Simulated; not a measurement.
# F3H3SiSn: single points with varied inputs

Aim: run F3H3SiSn under a spread of inputs, and see what each costs and gives.

The runs use an electronic-structure code, Gaussian basis; the settings change from run to run.

## 1. The molecule

The geometry comes from an earlier relaxation with PBE0-D4 in a triple-zeta def2 set; it is a stationary point, not always the lowest conformer. Sn takes a core potential in def2 sets; no spin-orbit term is included.

SMILES `F[Si](F)(F)[SnH3]`, 8 atoms, charge 0, spin multiplicity 1.

Atoms are counted from 1 here; the program's logs count them from 0.

Bond lengths: F1–Si2 1.583 Å, Si2–F3 1.583 Å, Si2–F4 1.583 Å, Si2–Sn5 2.553 Å, Sn5–H6 1.701 Å, Sn5–H7 1.701 Å, Sn5–H8 1.701 Å. Angles: F1–Si2–F3 106.8°, F1–Si2–F4 106.8°, F1–Si2–Sn5 112.0°, F3–Si2–F4 106.8°, F3–Si2–Sn5 112.0°, F4–Si2–Sn5 112.1°, Si2–Sn5–H6 109.0°, Si2–Sn5–H7 109.0°, Si2–Sn5–H8 109.0°, H6–Sn5–H7 109.9°, H6–Sn5–H8 109.9°, H7–Sn5–H8 109.9°.

## 2. revPBE0/def2-SVP

The input, in.yaml:

```yaml
crystal:
  periodic: [false, false, false]
  atoms:
    - {symbol: F, position_ang: [0.564003, -1.688037, 1.562503]}
    - {symbol: Si, position_ang: [0.853529, -0.921738, 0.208342]}
    - {symbol: F, position_ang: [0.855517, -2.009689, -0.941066]}
    - {symbol: F, position_ang: [2.329657, -0.359708, 0.307970]}
    - {symbol: Sn, position_ang: [-0.850244, 0.929420, -0.227557]}
    - {symbol: H, position_ang: [-0.791368, 2.049139, 1.051768]}
    - {symbol: H, position_ang: [-0.466145, 1.702641, -1.693335]}
    - {symbol: H, position_ang: [-2.402748, 0.240771, -0.324525]}
basis:
  gaussian: {orbitals: def2-SVP}
hamiltonian: {xc: {name: revPBE0}}
output: {forces: true}
```

Launch:

```console
$ dft run in.yaml --threads 4 --pin off --events-out ev --progress --plain --max-ram 10444MiB
```

Log:

```text
Functional definition: revPBE0
  name "revPBE0"
  cite "Zhang & Yang, Phys. Rev. Lett. 80, 890 (1998) doi:10.1103/PhysRevLett.80.890"
  cite "Adamo & Barone, J. Chem. Phys. 110, 6158 (1999) doi:10.1063/1.478522"
  cite "Perdew, Burke & Ernzerhof, Phys. Rev. Lett. 77, 3865 (1996) doi:10.1103/PhysRevLett.77.3865"
  parameter a = 0.25
  parameter kappa = 1.245
  parameter beta = 0.06672455060314922
  exchange = (1 - a)*pbe_x(kappa = kappa, mu = beta*pi^2/3) + a*exact_x
  correlation = pbe_c(beta = beta)
1039 factors; integrals over basis functions are off by at most 4.0e-4 eV
mean field evaluation 1: about -21896.1520 eV, gradient 4.6e1 eV
mean field evaluation 2: about -21892.9555 eV, gradient 6.6e1 eV
mean field evaluation 4: about -21899.3916 eV, gradient 1.2e0 eV
mean field evaluation 8: about -21899.4368 eV, gradient 1.1e-2 eV
mean field evaluation 16: about -21899.4368 eV, gradient 7.3e-6 eV
mean field -21899.43676639 eV, -804.7894571934 hartree, gradient 7.3e-6 eV, S^2 0.000000; 0 other end points of the search recorded, 0 dependent functions left out
the calculation of the forces begins
reference -21899.43680487 eV, -804.7894586077 hartree; 33, 33 occupied and 68, 68 virtual orbitals, 1039 factors
Total energy: -21899.43680487 eV, -804.7894586077 hartree
Atom 0 at     0.564003    -1.688037     1.562503 Å, force    -0.256561    -0.584693     1.074834 eV/Å
Atom 1 at     0.853529    -0.921738     0.208342 Å, force    -0.839582     0.913001    -0.215124 eV/Å
Atom 2 at     0.855517    -2.009689    -0.941066 Å, force    -0.023905    -0.841372    -0.924388 eV/Å
Atom 3 at     2.329657    -0.359708     0.307970 Å, force     1.153488     0.476910     0.073164 eV/Å
Atom 4 at    -0.850244     0.929420    -0.227557 Å, force     0.067341    -0.073292     0.017299 eV/Å
Atom 5 at    -0.791368     2.049139     1.051768 Å, force     0.001026     0.094264     0.101780 eV/Å
Atom 6 at    -0.466145     1.702641    -1.693335 Å, force     0.027206     0.066125    -0.118749 eV/Å
Atom 7 at    -2.402748     0.240771    -0.324525 Å, force    -0.129012    -0.050944    -0.008815 eV/Å
Dipole moment:    -0.282596     0.307363    -0.072416 e Å
```

Run time: 1.4 s. Hardware: 4 threads of Arm Neoverse V2, shared host.

Largest force 1.259 eV/Å, dipole 2.04 D.

## 3. RPBE/def2-TZVPP

Set apart from the defaults: atoms shaken by 0.08 Å, D3(BJ) with three-body dispersion.

The input, in.yaml:

```yaml
crystal:
  periodic: [false, false, false]
  atoms:
    - {symbol: F, position_ang: [0.375371, -1.662139, 1.558085]}
    - {symbol: Si, position_ang: [0.841910, -0.848281, 0.344468]}
    - {symbol: F, position_ang: [0.776760, -2.078414, -0.987504]}
    - {symbol: F, position_ang: [2.302963, -0.334350, 0.459895]}
    - {symbol: Sn, position_ang: [-0.870958, 0.994810, -0.250588]}
    - {symbol: H, position_ang: [-0.786529, 1.819730, 0.969582]}
    - {symbol: H, position_ang: [-0.459578, 1.635439, -1.707388]}
    - {symbol: H, position_ang: [-2.433442, 0.113750, -0.412551]}
basis:
  gaussian: {orbitals: def2-TZVPP}
hamiltonian: {xc: {name: RPBE}, dispersion: d3bjatm}
output: {forces: true}
```

Launched as before.

Log:

```text
Functional definition: RPBE
  name "RPBE"
  cite "Hammer, Hansen & Nørskov, Phys. Rev. B 59, 7413 (1999) doi:10.1103/PhysRevB.59.7413"
  cite "Perdew, Burke & Ernzerhof, Phys. Rev. Lett. 77, 3865 (1996) doi:10.1103/PhysRevLett.77.3865"
  parameter kappa = 0.804
  parameter beta = 0.06672455060314922
  exchange = rpbe_x(kappa = kappa, mu = beta*pi^2/3)
  correlation = pbe_c(beta = beta)
1321 factors; their error is unknown
mean field evaluation 1: about -21910.9802 eV, gradient 6.0e1 eV
mean field evaluation 2: about -21891.8101 eV, gradient 1.3e2 eV
mean field evaluation 4: about -21915.9152 eV, gradient 8.7e0 eV
mean field evaluation 8: about -21916.0212 eV, gradient 1.4e-1 eV
mean field evaluation 16: about -21915.9989 eV, gradient 2.0e-4 eV
mean field -21915.99894224 eV, -805.3981059299 hartree, gradient 3.1e-5 eV, S^2 0.000000; 0 other end points of the search recorded, 0 dependent functions left out
the calculation of the forces begins
reference -21915.99899500 eV, -805.3981078686 hartree; 33, 33 occupied and 194, 194 virtual orbitals, 1321 factors
Total energy: -21917.15443632 eV, -805.4405695538 hartree
Atom 0 at     0.375371    -1.662139     1.558085 Å, force    -0.499024    -1.389664     2.468064 eV/Å
Atom 1 at     0.841910    -0.848281     0.344468 Å, force    -1.943612    -1.265199    -5.394158 eV/Å
Atom 2 at     0.776760    -2.078414    -0.987504 Å, force     0.360347     2.289441     2.390220 eV/Å
Atom 3 at     2.302963    -0.334350     0.459895 Å, force     1.870839     0.403862     0.321354 eV/Å
Atom 4 at    -0.870958     0.994810    -0.250588 Å, force    -0.869924    -4.315747    -3.262917 eV/Å
Atom 5 at    -0.786529     1.819730     0.969582 Å, force     0.065809     3.230669     4.184675 eV/Å
Atom 6 at    -0.459578     1.635439    -1.707388 Å, force     0.222620     0.516675    -0.821320 eV/Å
Atom 7 at    -2.433442     0.113750    -0.412551 Å, force     0.792945     0.529962     0.114082 eV/Å
Dipole moment:    -0.205178     0.614919     0.172164 e Å
```

It took 2.3 s on 4 threads of Arm Neoverse V2, shared host.

Largest force 5.872 eV/Å, dipole 3.22 D.

## 4. B97/def2-SVP

Options: the search for lower states set to light.

The input, in.yaml:

```yaml
crystal:
  periodic: [false, false, false]
  atoms:
    - {symbol: F, position_ang: [0.564003, -1.688037, 1.562503]}
    - {symbol: Si, position_ang: [0.853529, -0.921738, 0.208342]}
    - {symbol: F, position_ang: [0.855517, -2.009689, -0.941066]}
    - {symbol: F, position_ang: [2.329657, -0.359708, 0.307970]}
    - {symbol: Sn, position_ang: [-0.850244, 0.929420, -0.227557]}
    - {symbol: H, position_ang: [-0.791368, 2.049139, 1.051768]}
    - {symbol: H, position_ang: [-0.466145, 1.702641, -1.693335]}
    - {symbol: H, position_ang: [-2.402748, 0.240771, -0.324525]}
basis:
  gaussian: {orbitals: def2-SVP}
hamiltonian: {xc: {name: B97}}
scf: {lower_state_search: light}
```

Same command.

Log:

```text
Functional definition: B97
  name "B97"
  cite "Becke, J. Chem. Phys. 107, 8554 (1997) doi:10.1063/1.475007"
  parameter cx = 0.1943
  parameter cx0 = 0.8094
  parameter cx1 = 0.5073
  parameter cx2 = 0.7481
  parameter css0 = 0.1737
  parameter css1 = 2.3487
  parameter css2 = -2.4868
  parameter cos0 = 0.9454
  parameter cos1 = 0.7471
  parameter cos2 = -4.5961
  exchange = spin_sum(e_x_unif_s*poly(b97_u_x, cx0, cx1, cx2)) + cx*exact_x
  correlation = spin_sum(e_c_pw_same_spin*poly(b97_u_same, css0, css1, css2))
      + integral(e_c_pw_opposite_spin*poly(b97_u_opposite, cos0, cos1, cos2))
1039 factors; integrals over basis functions are off by at most 4.0e-4 eV
mean field evaluation 1: about -21897.0399 eV, gradient 4.9e1 eV
mean field evaluation 2: about -21892.3944 eV, gradient 7.4e1 eV
mean field evaluation 4: about -21900.6598 eV, gradient 2.9e-1 eV
mean field evaluation 8: about -21900.6903 eV, gradient 2.7e-2 eV
mean field evaluation 16: about -21900.6903 eV, gradient 6.4e-6 eV
mean field -21900.69027717 eV, -804.8355228649 hartree, gradient 6.4e-6 eV, S^2 0.000000; 0 other end points of the search recorded, 0 dependent functions left out
reference -21900.69030261 eV, -804.8355238000 hartree; 33, 33 occupied and 68, 68 virtual orbitals, 1039 factors
Total energy: -21900.69030261 eV, -804.8355238000 hartree
```

Wall time 2.6 s (4 threads of Arm Neoverse V2, shared host).

## 5. LC-wPBE/x2c-TZVPPall

Set apart from the defaults: charge +1, multiplicity 2, a point charge of 1.00 e beside it.

Changes to in.yaml since step 4:

```diff
@@ -12,4 +12,6 @@
 basis:
-  gaussian: {orbitals: def2-SVP}
-hamiltonian: {xc: {name: B97}}
-scf: {lower_state_search: light}
+  gaussian: {orbitals: x2c-TZVPPall, point_charges: [{charge: 1.00, position_ang: [6.182, 0.288, -0.951]}]}
+total_charge: 1
+magnetization: {spin_polarized: true, initial_magnetization: 1}
+hamiltonian: {xc: {name: LC-wPBE}}
+output: {forces: true}
```

The command is unchanged.

Log:

```text
Functional definition: LC-wPBE
  name "LC-wPBE"
  cite "Vydrov & Scuseria, J. Chem. Phys. 125, 234109 (2006) doi:10.1063/1.2409292"
  cite "Heyd & Scuseria, J. Chem. Phys. 120, 7274 (2004) doi:10.1063/1.1668634"
  cite "Ernzerhof & Perdew, J. Chem. Phys. 109, 3313 (1998) doi:10.1063/1.476928"
  cite "Perdew, Burke & Ernzerhof, Phys. Rev. Lett. 77, 3865 (1996) doi:10.1103/PhysRevLett.77.3865"
  parent pbe
  parameter omega = 0.4/bohr
  exchange = pbe_x_sr(omega) + exact_x_lr(omega)
  correlation = pbe_c
1515 factors; their error is unknown
397 factors; integrals over basis functions are off by at most 2.3e-5 eV
mean field evaluation 1: about -184138.2851 eV, gradient 6.7e1 eV
mean field evaluation 2: about -184120.4852 eV, gradient 9.9e1 eV
mean field evaluation 4: about -184152.1918 eV, gradient 4.1e0 eV
mean field evaluation 8: about -184152.2893 eV, gradient 2.4e-1 eV
mean field evaluation 16: about -184152.8019 eV, gradient 1.7e0 eV
mean field evaluation 32: about -184152.9549 eV, gradient 2.5e0 eV
mean field -184153.01608773 eV, -6767.4985178267 hartree, gradient 1.6e-5 eV, S^2 0.755617; 4 other end points of the search recorded, 0 dependent functions left out
the calculation of the forces begins
reference -184153.01608774 eV, -6767.4985178270 hartree; 47, 46 occupied and 190, 191 virtual orbitals, 1515 factors
Total energy: -184153.01608774 eV, -6767.4985178270 hartree
Relativity: scalar
Atom 0 at     0.564003    -1.688037     1.562503 Å, force    -0.440572     1.240026    -0.932112 eV/Å
Atom 1 at     0.853529    -0.921738     0.208342 Å, force     2.952819    -4.448620     1.137097 eV/Å
Atom 2 at     0.855517    -2.009689    -0.941066 Å, force    -0.561133     1.368723     0.369164 eV/Å
Atom 3 at     2.329657    -0.359708     0.307970 Å, force    -0.918244     0.579701    -0.264246 eV/Å
Atom 4 at    -0.850244     0.929420    -0.227557 Å, force    -2.826524     2.807010    -0.635205 eV/Å
Atom 5 at    -0.791368     2.049139     1.051768 Å, force     0.522869    -0.494415     0.162855 eV/Å
Atom 6 at    -0.466145     1.702641    -1.693335 Å, force     0.522987    -0.505901     0.078444 eV/Å
Atom 7 at    -2.402748     0.240771    -0.324525 Å, force     0.473798    -0.550065     0.113423 eV/Å
Dipole moment:    -0.665697     0.504425    -0.094612 e Å
```

Run time: 17 s. Hardware: 4 threads of Arm Neoverse V2, shared host; peak memory 0.7 GiB.

Largest force 5.459 eV/Å, ⟨S²⟩ 0.756.

## 6. SVWN5/def2-SVPD

This run has finite nuclei, relativity set to scalar.

Changes to in.yaml since step 5:

```diff
@@ -12,6 +12,4 @@
 basis:
-  gaussian: {orbitals: x2c-TZVPPall, point_charges: [{charge: 1.00, position_ang: [6.182, 0.288, -0.951]}]}
-total_charge: 1
-magnetization: {spin_polarized: true, initial_magnetization: 1}
-hamiltonian: {xc: {name: LC-wPBE}}
+  gaussian: {orbitals: def2-SVPD, nuclear_model: gaussian}
+hamiltonian: {xc: {name: SVWN5}, pseudopotentials: {relativity: scalar}}
 output: {forces: true}
```

The command is unchanged.

Log:

```text
Functional definition: SVWN5
  name "SVWN5"
  cite "Dirac, Proc. Camb. Phil. Soc. 26, 376 (1930) doi:10.1017/S0305004100016108"
  cite "Slater, Phys. Rev. 81, 385 (1951) doi:10.1103/PhysRev.81.385"
  cite "Vosko, Wilk & Nusair, Can. J. Phys. 58, 1200 (1980) doi:10.1139/p80-159"
  exchange = slater_x
  correlation = vwn5_c
1328 factors; their error is unknown
mean field evaluation 1: about -21829.4346 eV, gradient 5.3e1 eV
mean field evaluation 2: about -21814.5349 eV, gradient 1.1e2 eV
mean field evaluation 4: about -21833.8337 eV, gradient 1.1e0 eV
mean field evaluation 8: about -21833.8093 eV, gradient 2.5e-2 eV
mean field -21833.80927844 eV, -802.3776914950 hartree, gradient 8.0e-5 eV, S^2 0.000000; 0 other end points of the search recorded, 0 dependent functions left out
the calculation of the forces begins
reference -21833.80932789 eV, -802.3776933124 hartree; 33, 33 occupied and 116, 116 virtual orbitals, 1328 factors
Total energy: -21833.80932789 eV, -802.3776933124 hartree
Relativity: scalar
Atom 0 at     0.564003    -1.688037     1.562503 Å, force    -0.213777    -0.649886     1.110579 eV/Å
Atom 1 at     0.853529    -0.921738     0.208342 Å, force    -1.176405     1.279088    -0.301379 eV/Å
Atom 2 at     0.855517    -2.009689    -0.941066 Å, force     0.023969    -0.912219    -0.932071 eV/Å
Atom 3 at     2.329657    -0.359708     0.307970 Å, force     1.226886     0.434594     0.087105 eV/Å
Atom 4 at    -0.850244     0.929420    -0.227557 Å, force     0.173592    -0.188780     0.044549 eV/Å
Atom 5 at    -0.791368     2.049139     1.051768 Å, force     0.015924     0.058064     0.084314 eV/Å
Atom 6 at    -0.466145     1.702641    -1.693335 Å, force     0.036696     0.035794    -0.089988 eV/Å
Atom 7 at    -2.402748     0.240771    -0.324525 Å, force    -0.086885    -0.056656    -0.003108 eV/Å
Dipole moment:    -0.316216     0.343841    -0.081000 e Å
```

It took 1.1 s on 4 threads of Arm Neoverse V2, shared host.

Largest force 1.764 eV/Å, dipole 2.28 D.

## 7. PBEsol/x2c-TZVPPall

This run has the search for lower states set to off.

Changes to in.yaml since step 6:

```diff
@@ -12,4 +12,5 @@
 basis:
-  gaussian: {orbitals: def2-SVPD, nuclear_model: gaussian}
-hamiltonian: {xc: {name: SVWN5}, pseudopotentials: {relativity: scalar}}
+  gaussian: {orbitals: x2c-TZVPPall}
+hamiltonian: {xc: {name: PBEsol}}
+scf: {lower_state_search: off}
 output: {forces: true}
```

Same command.

Log:

```text
Functional definition: PBEsol
  name "PBEsol"
  cite "Perdew et al., Phys. Rev. Lett. 100, 136406 (2008) doi:10.1103/PhysRevLett.100.136406"
  cite "Perdew, Burke & Ernzerhof, Phys. Rev. Lett. 77, 3865 (1996) doi:10.1103/PhysRevLett.77.3865"
  parent pbesol
  exchange = pbesol_x
  correlation = pbesol_c
these checks for a lower state are left out or cut short: stability, starts, cluster_reference, orbital_swaps, neighbouring_geometries, increment
1515 factors; their error is unknown
mean field evaluation 1: about -184041.6468 eV, gradient 5.5e1 eV
mean field evaluation 2: about -184028.9409 eV, gradient 1.1e2 eV
mean field evaluation 4: about -184045.8080 eV, gradient 1.2e0 eV
mean field evaluation 8: about -184045.8106 eV, gradient 1.9e-2 eV
mean field evaluation 16: about -184045.7841 eV, gradient 3.3e-3 eV
mean field -184045.78408465 eV, -6763.5578143978 hartree, gradient 4.0e-6 eV, S^2 0.000000; 0 other end points of the search recorded, 0 dependent functions left out
the calculation of the forces begins
reference -184045.78412392 eV, -6763.5578158410 hartree; 47, 47 occupied and 190, 190 virtual orbitals, 1515 factors
Total energy: -184045.78412392 eV, -6763.5578158410 hartree
Relativity: scalar
Atom 0 at     0.564003    -1.688037     1.562503 Å, force    -0.094069    -0.184947     0.355005 eV/Å
Atom 1 at     0.853529    -0.921738     0.208342 Å, force    -0.292994     0.318714    -0.075121 eV/Å
Atom 2 at     0.855517    -2.009689    -0.941066 Å, force    -0.016801    -0.270264    -0.309498 eV/Å
Atom 3 at     2.329657    -0.359708     0.307970 Å, force     0.374653     0.168330     0.022123 eV/Å
Atom 4 at    -0.850244     0.929420    -0.227557 Å, force     0.108953    -0.118372     0.027841 eV/Å
Atom 5 at    -0.791368     2.049139     1.051768 Å, force    -0.000733     0.071865     0.075398 eV/Å
Atom 6 at    -0.466145     1.702641    -1.693335 Å, force     0.018651     0.050958    -0.088747 eV/Å
Atom 7 at    -2.402748     0.240771    -0.324525 Å, force    -0.097660    -0.036285    -0.007001 eV/Å
Dipole moment:    -0.267929     0.291375    -0.068648 e Å
Checks for a lower state left out: stability, starts, cluster_reference, orbital_swaps, neighbouring_geometries, increment
```

Run time: 2.4 s. Hardware: 4 threads of Arm Neoverse V2, shared host.

Largest force 0.439 eV/Å, dipole 1.93 D.

## 8. wB97M-V/STO-3G

This run has coordinates scaled by 1.12, the search for lower states set to off.

The input, in.yaml:

```yaml
crystal:
  periodic: [false, false, false]
  atoms:
    - {symbol: F, position_ang: [0.631684, -1.890601, 1.750003]}
    - {symbol: Si, position_ang: [0.955952, -1.032346, 0.233343]}
    - {symbol: F, position_ang: [0.958180, -2.250852, -1.053994]}
    - {symbol: F, position_ang: [2.609215, -0.402873, 0.344927]}
    - {symbol: Sn, position_ang: [-0.952273, 1.040951, -0.254864]}
    - {symbol: H, position_ang: [-0.886333, 2.295035, 1.177981]}
    - {symbol: H, position_ang: [-0.522082, 1.906958, -1.896535]}
    - {symbol: H, position_ang: [-2.691078, 0.269664, -0.363468]}
basis:
  gaussian: {orbitals: STO-3G}
hamiltonian: {xc: {name: wB97M-V}}
scf: {lower_state_search: off}
output: {forces: true}
```

The command is unchanged.

Log:

```text
Functional definition: wB97M-V
  name "wB97M-V"
  cite "Mardirossian & Head-Gordon, J. Chem. Phys. 144, 214110 (2016) doi:10.1063/1.4952647"
  cite "Becke, J. Chem. Phys. 107, 8554 (1997) doi:10.1063/1.475007"
  cite "Vydrov & Van Voorhis, J. Chem. Phys. 133, 244103 (2010) doi:10.1063/1.3521275"
  # Of w^i u^j: cxij and so on, Table III.
  parameter omega = 0.3/bohr
  parameter cx = 0.15
  parameter cx01 = 1.007
  parameter cx10 = 0.259
  parameter css00 = 0.443
  parameter css04 = -1.437
  parameter css10 = -4.535
  parameter css20 = -3.390
  parameter css43 = 4.278
  parameter cos00 = 1.000
  parameter cos10 = 1.358
  parameter cos20 = 2.924
  parameter cos21 = -8.812
  parameter cos60 = -1.390
  parameter cos61 = 9.142
  parameter b = 6.0
  parameter c = 0.01
  gx(w, u) = 1 - cx + cx01*u + cx10*w
  gss(w, u) = css00 + css04*u^4 + css10*w + css20*w^2 + css43*w^4*u^3
  gos(w, u) = cos00 + cos10*w + (cos20 + cos21*u)*w^2 + (cos60 + cos61*u)*w^6
  exchange = spin_sum(e_x_unif_sr(omega)*gx(b97_w, b97_u_x)) + cx*exact_x_sr(omega) + exact_x_lr(omega)
  correlation = spin_sum(e_c_pw_mod_same_spin*gss(b97_w, b97_u_same))
      + integral(e_c_pw_mod_opposite_spin*gos(b97_w_opposite, b97_u_opposite)) + vv10(b, c)
these checks for a lower state are left out or cut short: stability, starts, cluster_reference, orbital_swaps, neighbouring_geometries, increment
703 factors; integrals over basis functions are off by at most 3.3e-5 eV
172 factors; integrals over basis functions are off by at most 9.8e-7 eV
mean field evaluation 1: about -178189.6313 eV, gradient 3.5e1 eV
mean field evaluation 2: about -178192.8840 eV, gradient 2.8e1 eV
mean field evaluation 4: about -178195.7272 eV, gradient 2.8e-1 eV
mean field evaluation 8: about -178195.6243 eV, gradient 2.3e-3 eV
mean field evaluation 16: about -178195.6243 eV, gradient 1.1e-6 eV
mean field -178195.62430274 eV, -6548.5684077934 hartree, gradient 1.1e-6 eV, S^2 0.000000; 0 other end points of the search recorded, 0 dependent functions left out
the calculation of the forces begins
reference -178195.62432893 eV, -6548.5684087557 hartree; 47, 47 occupied and 7, 7 virtual orbitals, 703 factors
Total energy: -178195.62432893 eV, -6548.5684087557 hartree
Atom 0 at     0.631684    -1.890601     1.750003 Å, force     0.813124     1.670476    -3.166868 eV/Å
Atom 1 at     0.955952    -1.032346     0.233343 Å, force     0.499517    -0.544511     0.128338 eV/Å
Atom 2 at     0.958180    -2.250852    -1.053994 Å, force     0.124084     2.430739     2.749068 eV/Å
Atom 3 at     2.609215    -0.402873     0.344927 Å, force    -3.359437    -1.467634    -0.202473 eV/Å
Atom 4 at    -0.952273     1.040951    -0.254864 Å, force    -0.149866     0.159970    -0.037193 eV/Å
Atom 5 at    -0.886333     2.295035     1.177981 Å, force    -0.143257    -2.147382    -2.496830 eV/Å
Atom 6 at    -0.522082     1.906958    -1.896535 Å, force    -0.776025    -1.473308     2.844798 eV/Å
Atom 7 at    -2.691078     0.269664    -0.363468 Å, force     2.991860     1.371649     0.181161 eV/Å
Dipole moment:    -0.165497     0.180252    -0.042499 e Å
Checks for a lower state left out: stability, starts, cluster_reference, orbital_swaps, neighbouring_geometries, increment
```

It took 2.4 s on 4 threads of Arm Neoverse V2, shared host.

Largest force 3.672 eV/Å, dipole 1.19 D.

(Part 1 of 2 ends here.)
